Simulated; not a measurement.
# MgSe: optics runs under varied settings, part 2 of 2

Which of these optics inputs for MgSe end well? Each is run as it stands.

Plane waves, PAW; the settings change from run to run, as each input shows. Earlier steps stand in the parts before.

### 5 Try 4

The COD entry's cell or inner coordinates are ideal or old and differ from later refinements, so a difference from it is no clean test against experiment.

Input file input.yaml:

```yaml
crystal:
  lattice:
    - [0.0, 2.7362756103, 2.7362756103]
    - [2.7362756103, 0.0, 2.7362756103]
    - [2.7362756103, 2.7362756103, 0.0]
  atoms:
    - { symbol: Mg, position: [0.0, 0.0, 0.0] }
    - { symbol: Se, position: [0.5, 0.5, 0.5] }
kpoints:
  mp_grid: { grid: [4, 4, 4] }
hamiltonian:
  xc: pbesol
scf:
  occupations: { method: fixed }
output:
  optics:
    e_range: [0, 10]
    de: 0.05
    sigma: 0.4
    scissors: 0
    scheme: fermi_dirac
    bands: { spectra_wanted_up_to: 10 }
```

Started as:

```bash
$ dft run input.yaml --threads 4 --pin off --max-ram 3686MiB --backend cpu --events-out ev --progress --plain --runs-dir out
```

Log:

```text
Warning: RAYON_NUM_THREADS=4 ignored (pool sized by the plan → 4); use --threads N
Engine: dft, aarch64-unknown-linux-gnu
Pseudopotentials: kind: paw
Pseudopotential: Mg, paw, valence charge 10, recommended cutoff 420 eV (normal), Mg.paw
Pseudopotential: Se, paw, valence charge 16, recommended cutoff 420 eV (normal), Se.paw
Functional definition: PBEsol
  exchange = pbesol_x
  correlation = pbesol_c
Crystal: 2 atoms, lattice volume = 40.974 Å³
Basis set: ecut = 420 eV, 821 PW (Γ)
Bands: 17, of which v1, the nominal top of the filled ones, is band 13 counted from 1 (12 counted from 0)
Symmetry: 48 space group operations
Space group: Fm-3m (ITA 225), of the structure as read, at distance tolerance 3.4e-5 Å
k-points: 8 of 64
Non-local potential: Mg, projectors of the file, l = 0: 3, l = 1: 2, l = 2: 1
Non-local potential: Se, projectors of the file, l = 0: 2, l = 1: 2, l = 2: 3, l = 3: 1
PAW form: soft (Blöchl's): semilocal exchange-correlation on the pseudo side does not see the compensation charge
PAW frozen core: Mg, regenerated for the run's functional, and the local potential with it (the file was generated under x = pbe(κ = 0.804, μ = 0.2195149727645171), c = pbe(β = 0.06672455060314922))
PAW frozen core: Se, regenerated for the run's functional, and the local potential with it (the file was generated under x = pbe(κ = 0.804, μ = 0.2195149727645171), c = pbe(β = 0.06672455060314922))
PAW one-centre angular grid: Mg, 110 points (default); XC on 64 Gauss nodes
PAW one-centre angular grid: Se, 590 points (default); XC on 64 Gauss nodes
Initial density: superposition of atomic densities (neutral atoms: chi_scale 0, normalization atom), corrected by the library's trained network
Initial wavefunctions: pseudopotential atomic-orbital guess
Functional: x = pbesol(κ = 0.804, μ = 0.12345679012345678), c = pbesol(β = 0.046)
SCF iter   1: F=—  HF=-7338.711308 eV  |F-HF|=—  |Δ(HF+E_count)|=         —  Δρ=1.64e-3  dr2=5.29e-4  ethr=1.77e-3  ⟨swp⟩=4.9  Hψ=573  notcnv=0  defer=10
preconditioner: auto → none  [insulator: Δε(μ)=1.718 eV  Ē_g=11.091 eV  n_scr=14 (ndim 8)  ℏωp=16.4 eV  f_vac=0.000  ε∞_Penn≈3.2]
SCF iter   2: F=—  HF=-7338.710132 eV  |F-HF|=—  |Δ(HF+E_count)|=   1.18e-3  Δρ=7.06e-4  dr2=1.68e-4  ethr=2.04e-6  ⟨swp⟩=2.0  Hψ=324  notcnv=0  defer=12
SCF iter   3: F=—  HF=-7338.710117 eV  |F-HF|=—  |Δ(HF+E_count)|=   1.47e-5  Δρ=2.90e-4  dr2=3.14e-5  ethr=6.46e-7  ⟨swp⟩=2.0  Hψ=260  notcnv=0  defer=12
SCF iter   4: F=—  HF=-7338.710104 eV  |F-HF|=—  |Δ(HF+E_count)|=   1.29e-5  Δρ=1.01e-4  dr2=1.73e-6  ethr=1.21e-7  ⟨swp⟩=2.0  Hψ=222  notcnv=0  defer=1
SCF iter   5: F=—  HF=-7338.710101 eV  |F-HF|=—  |Δ(HF+E_count)|=   2.70e-6  Δρ=1.51e-5  dr2=6.41e-8  ethr=6.66e-9  ⟨swp⟩=1.4  Hψ=139  notcnv=0
SCF iter   6: F=—  HF=-7338.710101 eV  |F-HF|=—  |Δ(HF+E_count)|=   1.78e-8  Δρ=2.32e-6  dr2=3.63e-9  ethr=2.47e-10  ⟨swp⟩=2.0  Hψ=232  notcnv=0
SCF iter   7: F=—  HF=-7338.710101 eV  |F-HF|=—  |Δ(HF+E_count)|=   1.19e-9  Δρ=3.44e-7  dr2=7.18e-11  ethr=1.40e-11  ⟨swp⟩=2.1  Hψ=173  notcnv=0
SCF iter   8: F=-7338.710101 eV  HF=-7338.710101 eV  |F-HF|=5.46e-12  |Δ(HF+E_count)|=  2.82e-11  Δρ=7.76e-8  dr2=3.98e-12  ethr=1.00e-12  ⟨swp⟩=4.5  Hψ=488  notcnv=0
SCF 1 converged in 8 iterations: F = -7338.710101 eV  dr2 = 3.98e-12
NSCF: frozen V_eff on 8 k-points
Optics k sum: 0 of 8 k-points
[...]
NSCF: frozen V_eff on 1 k-points
output.optics: what the bands over the 26 summed would add to eps1, eps2 and the energy-loss function is held between a lower and an upper bound (4 Lanczos steps). eps1, eps2 and their loss function (loss_summed_bands) are given on every row as the summed bands alone make them. Along an axis, on a row where the two bounds hold the loss function to about 1 % of the greater of itself and 0.5 % of |1/eps|, its cell (loss_completed) is given, with the completed eps1 and eps2 that it is formed of (a cell that is left empty reads nan in the table and null in the record). The two bounds hold it so along every axis on all 201 rows up to 10.000 eV. The run works to bound the rows up to 10.000 eV and no higher ones: a peak of the loss function over that energy may be left empty with no warning. To have the run work for it, set output.optics.bands.spectra_wanted_up_to to a higher energy. perfect_screening_sum, loss_f_sum_n_eff and, beside carriers, perfect_screening_limit are those of loss_summed_bands: over the bounded function the two sums would run over rows that are not all bounded, and lack what the bands left out lay past the top of the energy grid. Bounded is said of the bands left out alone, which are those that the basis at basis.ecutwfc holds: it says nothing of that cutoff, of the k-point mesh, of what the sum inside its cells errs by (eps2_relative_error), of the factors of all_electron_strengths, nor of how far the SCF is converged. The bands left out are taken at the k-points, and what their mean over the points' cells stands off that by is in neither bound: the run's estimate of it, which the test of a row counts in, is 0.01 % of |eps| at the most among the values given; where the mean stood off by over 0.5 % the points' spread read 0.1 to 3 times that
SCF converged after 8 iterations
Free energy (F): -7338.710101 eV
Harris-Foulkes:  -7338.710101 eV  (|F-HF|=5.46e-12)
Internal energy: -7338.710101 eV  (E = F + TS)
E sigma→0 (E₀):  -7338.710101 eV
Fermi energy:    7.558855 eV
--- Per-component energies (eV) ---
  E_band       = -704.544427
  E_kinetic    = 196.981534
  E_local      = -3843.050139  (includes V_loc(G=0)·N_el)
  E_nonlocal   = -497.845101
  E_hartree    = 1692.582010
  E_xc         = -133.481752
  E_vxc        = -137.255945  (∫ρ·V_xc dr)
  E_paw        = -2148.809245  (= ΣΔE_a)
  E_vpaw       = 191.461893  (= ΣTr[D̂ρ^β])
  E_aug_tail   = -0.000603  (compensation charges beyond the density's cutoff)
  E_ewald      = -2606.154117
  E_core_change = 1.067313  (= ΣΔE_core)
  E_smearing   = -0.000000  (= −TS)
  E_closure    = 0.000000  (closes the sum)
  Σ components = -7338.710101   (vs F -7338.710101, Δ=0.00e0)
--- Band table (eV; the first three rows and the last of 8) ---
  k-point 0: bands = ["-67.4716", "-38.6512", "-38.6512", "-38.6451", "-38.6451", "-38.6451", "-34.4114", "-34.4114", "-34.4114", "-5.3466", "7.5589", "7.5589", "7.5589", "9.9621", "14.8907", "14.8907", "14.8907"]
  k-point 1: bands = ["-67.4715", "-38.6513", "-38.6513", "-38.6450", "-38.6449", "-38.6449", "-34.4131", "-34.4115", "-34.4115", "-4.8624", "4.5351", "7.2428", "7.2428", "11.5235", "14.5463", "14.5463", "15.1844"]
  k-point 2: bands = ["-67.4715", "-38.6514", "-38.6514", "-38.6449", "-38.6447", "-38.6447", "-34.4148", "-34.4115", "-34.4115", "-4.2381", "2.6208", "6.9826", "6.9826", "11.2345", "13.5738", "13.5738", "16.0359"]
  k-point 7: bands = ["-67.4714", "-38.6513", "-38.6512", "-38.6448", "-38.6448", "-38.6444", "-34.4136", "-34.4136", "-34.4125", "-3.8908", "4.2481", "4.2481", "5.0092", "12.0226", "14.4162", "15.0072", "15.0072"]
```

It took 1.8 s on 4 threads of Arm Neoverse V2, shared host; peak memory 0.4 GiB.

optics.tsv begins:

```
# eps_inf(xx yy zz) = 7.511927 7.511927 7.511927
# eps_inf_bands = all
# eps_inf_summed_bands(xx yy zz) = 7.463171 7.463171 7.463171
# eps_inf_completed(xx yy zz) = 7.511927 7.511927 7.511927
# eps2_relative_error = 0.0038
# eps_inf_relative_error = 0.0044
# f_sum_n_eff(xx yy zz) = 8.826743 8.826743 8.826743 of n_electrons = 26.000000
# n_bands = 26
# n_bands_set_by = photon_energy
# valid_up_to_ev = 15.365809
# least_direct_gap_ev = 2.403254e0 at k(fractional) = 0.000000 0.000000 0.000000, k_point = 0, channel = 0, bands = 12 13 (counted from 0)
```

The dielectric function from optics.tsv (isotropic), one row in 12:

```csv
E (eV),ε₂ xx,ε₁ xx
0.85,0.02,7.68
1.45,0.08,8.13
2.05,0.33,8.96
2.65,1.03,10.19
3.25,2.71,11.77
3.85,6.20,12.84
4.45,10.99,11.14
5.05,13.60,6.10
5.65,12.18,1.69
6.25,10.48,-0.01
6.85,9.53,-1.72
7.45,7.73,-3.39
8.05,5.53,-3.94
8.65,3.85,-3.60
9.25,2.84,-3.06
9.85,2.18,-2.62
```

Tallest peaks of ε₂: 13.6 at 5.10 eV.

### 6 How the runs ended

What follows sums up all 2 parts.

```tsv
try	settings	ended	result	fault	time
1	LDA, 8×8×8, gaussian width 5 eV, scissors 0.6 eV	converged	ε∞ 7.74; tallest peak of ε₂: 5.7 at 6.70 eV	a broadening of 5 eV washes out every line	4.8 s
2	PBE, 4×4×4, fermi-dirac width 0.25 eV, scissors 2.5 eV	converged	ε∞ 5.32; tallest peak of ε₂: no peak	the energy step is wider than the whole range	2.4 s
3	PBEsol, 4×4×4, gaussian width 0.4 eV, scissors 2.5 eV	converged	ε∞ 5.42; tallest peak of ε₂: 17.7 at 7.55 eV		2.1 s
4	PBEsol, 4×4×4, fermi-dirac width 0.4 eV, scissors 0 eV	converged	ε∞ 7.51; tallest peak of ε₂: 13.6 at 5.10 eV		1.8 s
```

4 converged. Among the runs without a faulty setting ε∞ spans 5.42 (PBEsol, scissors 2.5 eV) to 7.51 (PBEsol, scissors 0 eV); the larger shift screens less. These numbers test the settings; they aren't properties of the solid.
